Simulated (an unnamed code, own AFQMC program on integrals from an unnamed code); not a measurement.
**The sulfur atom (triplet): quantum Monte Carlo beside coupled cluster, cc-pVQZ**

How near does AFQMC come to the top of the ladder for the sulfur atom (triplet)?

The runs use the unnamed code, Gaussian basis, and an in-house AFQMC program on its integrals; all values are calculated; cc-pVQZ, frozen cores.

The runs, in order: PBE (unrestricted); r2SCAN (unrestricted); PBE0 (unrestricted); B3LYP (unrestricted); CCSD(T) on UHF; wB97M-V (unrestricted); B2PLYP (unrestricted); CCSDT(Q) on UHF; Phaseless AFQMC, CISD trial on UHF; Phaseless AFQMC, single-determinant trial on UHF; Free-projection AFQMC, CISD trial on UHF.

## Step 1: The atom

A free atom, in its lowest state of this spin that the program finds.

1 atom, charge 0, spin multiplicity 3.

## Step 2: PBE (unrestricted)

in.yaml reads:

```yaml
crystal:
  periodic: [false, false, false]
  atoms:
    - {symbol: S, position_ang: [0.000000, 0.000000, 0.000000]}
basis:
  gaussian: {orbitals: cc-pVQZ}
magnetization: {spin_polarized: true, initial_magnetization: 2}
hamiltonian: {xc: {name: PBE}}
output: {orbitals: {seedname: orbitals}}
```

On the command line:

```bash
> dft run in.yaml --threads 1 --pin off --events-out ev --progress --plain --max-ram 5632MiB --backend cpu
```

Standard output:

```text
Functional definition: PBE
  name "PBE"
  cite "Perdew, Burke & Ernzerhof, Phys. Rev. Lett. 77, 3865 (1996) doi:10.1103/PhysRevLett.77.3865"
  parent pbe
  parameter kappa = 0.804
  parameter beta = 0.06672455060314922
  exchange = pbe_x(kappa = kappa, mu = beta*pi^2/3)
  correlation = pbe_c(beta = beta)
296 factors; their error is unknown
mean field evaluation 1: about -10828.5358 eV, gradient 5.3e0 eV
mean field evaluation 2: about -10828.6564 eV, gradient 3.2e0 eV
mean field evaluation 4: about -10828.7103 eV, gradient 8.3e-2 eV
mean field evaluation 8: about -10828.7063 eV, gradient 9.6e-4 eV
mean field evaluation 16: about -10828.7063 eV, gradient 6.5e-3 eV
mean field evaluation 32: about -10828.7061 eV, gradient 2.0e-1 eV
mean field -10828.70631941 eV, -397.9476172774 hartree, gradient 5.5e-5 eV, S^2 2.004109; 3 other end points of the search recorded, 0 dependent functions left out
reference -10828.70634287 eV, -397.9476181397 hartree; 9, 7 occupied and 50, 52 virtual orbitals, 296 factors
Total energy: -10828.70634287 eV, -397.9476181397 hartree
```

Run time: 0.7 s. Hardware: 1 thread of AMD EPYC 7R13 (Zen 3), shared host; peak memory 1.6 GiB.

From the report: ⟨S²⟩ of the determinant 2.004 (pure triplet: 2.00).

## Step 3: r2SCAN (unrestricted)

in.yaml: that of step 2 with these lines changed.

```diff
@@ -7,3 +7,2 @@
 magnetization: {spin_polarized: true, initial_magnetization: 2}
-hamiltonian: {xc: {name: PBE}}
-output: {orbitals: {seedname: orbitals}}
+hamiltonian: {xc: {name: r2SCAN}}
```

Same command.

Standard output:

```text
Functional definition: r2SCAN
  name "r2SCAN"
  cite "Furness, Kaplan, Ning, Perdew & Sun, J. Phys. Chem. Lett. 11, 8208 (2020) doi:10.1021/acs.jpclett.0c02405"
  cite "Furness, Kaplan, Ning, Perdew & Sun, J. Phys. Chem. Lett. 11, 9248 (2020) doi:10.1021/acs.jpclett.0c03077"
  parent r2scan
  parameter k0 = 0.174
  parameter k1 = 0.065
  parameter a1 = 4.9479
  exchange = r2scan_x(k0 = k0, k1 = k1, a1 = a1)
  correlation = r2scan_c
296 factors; their error is unknown
mean field evaluation 1: about -10832.5107 eV, gradient 5.1e0 eV
mean field evaluation 2: about -10832.6592 eV, gradient 2.2e0 eV
mean field evaluation 4: about -10832.6824 eV, gradient 8.6e-2 eV
mean field evaluation 8: about -10832.6762 eV, gradient 6.4e-4 eV
mean field evaluation 16: about -10832.6759 eV, gradient 1.2e-3 eV
mean field -10832.67624378 eV, -398.0935093071 hartree, gradient 2.1e-5 eV, S^2 2.007537; 1 other end points of the search recorded, 0 dependent functions left out
reference -10832.67625186 eV, -398.0935096040 hartree; 9, 7 occupied and 50, 52 virtual orbitals, 296 factors
Total energy: -10832.67625186 eV, -398.0935096040 hartree
```

Wall time 1.2 s (1 thread of AMD EPYC 7R13 (Zen 3), shared host); peak memory 1.6 GiB.

From the report: ⟨S²⟩ of the determinant 2.008 (pure triplet: 2.00).

## Step 4: PBE0 (unrestricted)

in.yaml: that of step 3 with these lines changed.

```diff
@@ -7,2 +7,3 @@
 magnetization: {spin_polarized: true, initial_magnetization: 2}
-hamiltonian: {xc: {name: r2SCAN}}
+hamiltonian: {xc: {name: PBE0}}
+output: {orbitals: {seedname: orbitals}}
```

Same command.

Standard output:

```text
Functional definition: PBE0
  name "PBE0"
  cite "Adamo & Barone, J. Chem. Phys. 110, 6158 (1999) doi:10.1063/1.478522"
  cite "Perdew, Burke & Ernzerhof, Phys. Rev. Lett. 77, 3865 (1996) doi:10.1103/PhysRevLett.77.3865"
  parent pbe
  parameter a = 0.25
  parameter kappa = 0.804
  parameter beta = 0.06672455060314922
  exchange = (1 - a)*pbe_x(kappa = kappa, mu = beta*pi^2/3) + a*exact_x
  correlation = pbe_c(beta = beta)
340 factors; their error is unknown
mean field evaluation 1: about -10829.5037 eV, gradient 4.5e0 eV
mean field evaluation 2: about -10829.6208 eV, gradient 1.4e0 eV
mean field evaluation 4: about -10829.6323 eV, gradient 7.1e-2 eV
mean field evaluation 8: about -10829.6816 eV, gradient 2.6e-3 eV
mean field -10829.68156502 eV, -397.9834568926 hartree, gradient 2.8e-5 eV, S^2 2.005290; 0 other end points of the search recorded, 0 dependent functions left out
reference -10829.68158265 eV, -397.9834575406 hartree; 9, 7 occupied and 50, 52 virtual orbitals, 340 factors
Total energy: -10829.68158265 eV, -397.9834575406 hartree
```

Run time: 0.36 s. Hardware: 1 thread of AMD EPYC 7R13 (Zen 3), shared host; peak memory 1.6 GiB.

From the report: ⟨S²⟩ of the determinant 2.005 (pure triplet: 2.00).

## Step 5: B3LYP (unrestricted)

in.yaml: that of step 4 with these lines changed.

```diff
@@ -7,3 +7,2 @@
 magnetization: {spin_polarized: true, initial_magnetization: 2}
-hamiltonian: {xc: {name: PBE0}}
-output: {orbitals: {seedname: orbitals}}
+hamiltonian: {xc: {name: B3LYP}}
```

Launched as before.

Standard output:

```text
Functional definition: B3LYP
  name "B3LYP"
  cite "Stephens, Devlin, Chabalowski & Frisch, J. Phys. Chem. 98, 11623 (1994) doi:10.1021/j100096a001"
  cite "Becke, Phys. Rev. A 38, 3098 (1988) doi:10.1103/PhysRevA.38.3098"
  cite "Lee, Yang & Parr, Phys. Rev. B 37, 785 (1988) doi:10.1103/PhysRevB.37.785"
  cite "Vosko, Wilk & Nusair, Can. J. Phys. 58, 1200 (1980) doi:10.1139/p80-159"
  parameter a0 = 0.2
  parameter ax = 0.72
  parameter ac = 0.81
  exchange = (1 - a0 - ax)*slater_x + ax*b88_x + a0*exact_x
  correlation = (1 - ac)*vwn_rpa_c + ac*lyp_c
337 factors; their error is unknown
mean field evaluation 1: about -10833.8366 eV, gradient 4.5e0 eV
mean field evaluation 2: about -10833.9410 eV, gradient 1.9e0 eV
mean field evaluation 4: about -10833.9598 eV, gradient 7.1e-2 eV
mean field evaluation 8: about -10833.9986 eV, gradient 1.8e-3 eV
mean field -10833.99856302 eV, -398.1421036431 hartree, gradient 1.3e-5 eV, S^2 2.004032; 0 other end points of the search recorded, 0 dependent functions left out
reference -10833.99871110 eV, -398.1421090848 hartree; 9, 7 occupied and 50, 52 virtual orbitals, 337 factors
Total energy: -10833.99871110 eV, -398.1421090848 hartree
```

It took 0.39 s on 1 thread of AMD EPYC 7R13 (Zen 3), shared host; peak memory 1.6 GiB.

From the report: ⟨S²⟩ of the determinant 2.004 (pure triplet: 2.00).

## Step 6: CCSD(T) on UHF

in.yaml: that of step 5 with these lines changed.

```diff
@@ -7,2 +7,2 @@
 magnetization: {spin_polarized: true, initial_magnetization: 2}
-hamiltonian: {xc: {name: B3LYP}}
+correlation: {method: ccsd_t, electrons: outside_noble_gas, hamiltonian_folder: ham}
```

On the command line:

```bash
> dft run in.yaml --threads 1 --pin off --events-out ev --progress --plain --max-ram 16896MiB --backend cuda --devices 0, --max-vram 18GiB
```

Standard output, shortened:

```text
Functional definition: HF
  name "HF"
  cite "Fock, Z. Phys. 61, 126 (1930) doi:10.1007/BF01340294"
  parent pbe
[...]
354 factors; integrals over basis functions are off by at most 1.4e-4 eV
[...]
mean field -10816.86838405 eV, -397.5125811773 hartree, gradient 1.2e-6 eV, S^2 2.012888; 4 other end points of the search recorded, 0 dependent functions left out
5 core orbitals not correlated: weight in the atoms' cores, before any rotation towards them, 1.000 or more for the frozen orbitals, at most 0.000 for the correlated occupied ones
reference -10816.86838405 eV, -397.5125811773 hartree; 4, 2 occupied and 50, 52 virtual orbitals, 354 factors
second order -3.46342958 eV of doubles, -0.00000000 eV of singles
cycle   1  -3.89992421 eV  change   -4.4e-1 eV  update   4.5e-2
[...]
cycle   8  -4.04884794 eV  change    4.1e-6 eV  update   3.8e-6
perturbative correction -0.15622909 eV, -0.0057413132 hartree
Total energy: -10821.07346109 eV, -397.6671149080 hartree
```

Run time: 3.6 s. Hardware: 1 × NVIDIA H100 80GB HBM3 with 1 thread of AMD EPYC 7R13 (Zen 3), shared host; peak host memory 1.6 GiB.

From the report: ⟨S²⟩ of the determinant 2.013 (pure triplet: 2.00); correlation -4.2051 eV; T1 0.010; largest double amplitude 0.05.

This run also writes the integrals to the folder ham.

## Step 7: wB97M-V (unrestricted)

in.yaml reads:

```yaml
crystal:
  periodic: [false, false, false]
  atoms:
    - {symbol: S, position_ang: [0.000000, 0.000000, 0.000000]}
basis:
  gaussian: {orbitals: cc-pVQZ}
magnetization: {spin_polarized: true, initial_magnetization: 2}
hamiltonian: {xc: {name: wB97M-V}}
output: {orbitals: {seedname: orbitals}}
```

On the command line:

```bash
> dft run in.yaml --threads 1 --pin off --events-out ev --progress --plain --max-ram 5632MiB --backend cpu
```

Standard output, shortened:

```text
Functional definition: wB97M-V
  name "wB97M-V"
  cite "Mardirossian & Head-Gordon, J. Chem. Phys. 144, 214110 (2016) doi:10.1063/1.4952647"
  cite "Becke, J. Chem. Phys. 107, 8554 (1997) doi:10.1063/1.475007"
  cite "Vydrov & Van Voorhis, J. Chem. Phys. 133, 244103 (2010) doi:10.1063/1.3521275"
  # Of w^i u^j: cxij and so on, Table III.
[...]
  gx(w, u) = 1 - cx + cx01*u + cx10*w
  gss(w, u) = css00 + css04*u^4 + css10*w + css20*w^2 + css43*w^4*u^3
  gos(w, u) = cos00 + cos10*w + (cos20 + cos21*u)*w^2 + (cos60 + cos61*u)*w^6
[...]
      + integral(e_c_pw_mod_opposite_spin*gos(b97_w_opposite, b97_u_opposite)) + vv10(b, c)
311 factors; their error is unknown
51 factors; integrals over basis functions are off by at most 1.1e-4 eV
[...]
mean field -10832.88137414 eV, -398.1010477088 hartree, gradient 5.6e-5 eV, S^2 2.002948; 0 other end points of the search recorded, 0 dependent functions left out
reference -10832.88139876 eV, -398.1010486136 hartree; 9, 7 occupied and 50, 52 virtual orbitals, 311 factors
Total energy: -10832.88139876 eV, -398.1010486136 hartree
```

Run time: 1 s. Hardware: 1 thread of AMD EPYC 7R13 (Zen 3), shared host; peak memory 1.6 GiB.

From the report: ⟨S²⟩ of the determinant 2.003 (pure triplet: 2.00).

## Step 8: B2PLYP (unrestricted)

in.yaml reads:

```yaml
crystal:
  periodic: [false, false, false]
  atoms:
    - {symbol: S, position_ang: [0.000000, 0.000000, 0.000000]}
basis:
  gaussian: {orbitals: cc-pVQZ}
magnetization: {spin_polarized: true, initial_magnetization: 2}
hamiltonian: {xc: {name: B2PLYP}}
correlation: {electrons: outside_noble_gas}
```

Same command.

Standard output, shortened:

```text
Functional definition: B2PLYP
  name "B2PLYP"
  cite "Grimme, J. Chem. Phys. 124, 034108 (2006) doi:10.1063/1.2148954"
  cite "Becke, Phys. Rev. A 38, 3098 (1988) doi:10.1103/PhysRevA.38.3098"
  cite "Lee, Yang & Parr, Phys. Rev. B 37, 785 (1988) doi:10.1103/PhysRevB.37.785"
[...]
354 factors; integrals over basis functions are off by at most 1.4e-4 eV
[...]
mean field -10829.09037747 eV, -397.9617311511 hartree, gradient 1.6e-6 eV, S^2 2.006557; 0 other end points of the search recorded, 0 dependent functions left out
5 core orbitals not correlated: weight in the atoms' cores, before any rotation towards them, 1.000 or more for the frozen orbitals, at most 0.000 for the correlated occupied ones
reference -10829.09047126 eV, -397.9617345976 hartree; 4, 2 occupied and 50, 52 virtual orbitals, 354 factors
second order -4.25686762 eV of doubles, -0.00000000 eV of singles
Total energy: -10830.23982552 eV, -398.0039725875 hartree
```

It took 0.58 s on 1 thread of AMD EPYC 7R13 (Zen 3), shared host; peak memory 1.6 GiB.

From the report: ⟨S²⟩ of the determinant 2.007 (pure triplet: 2.00).

(Continued in part 2 of 2.)
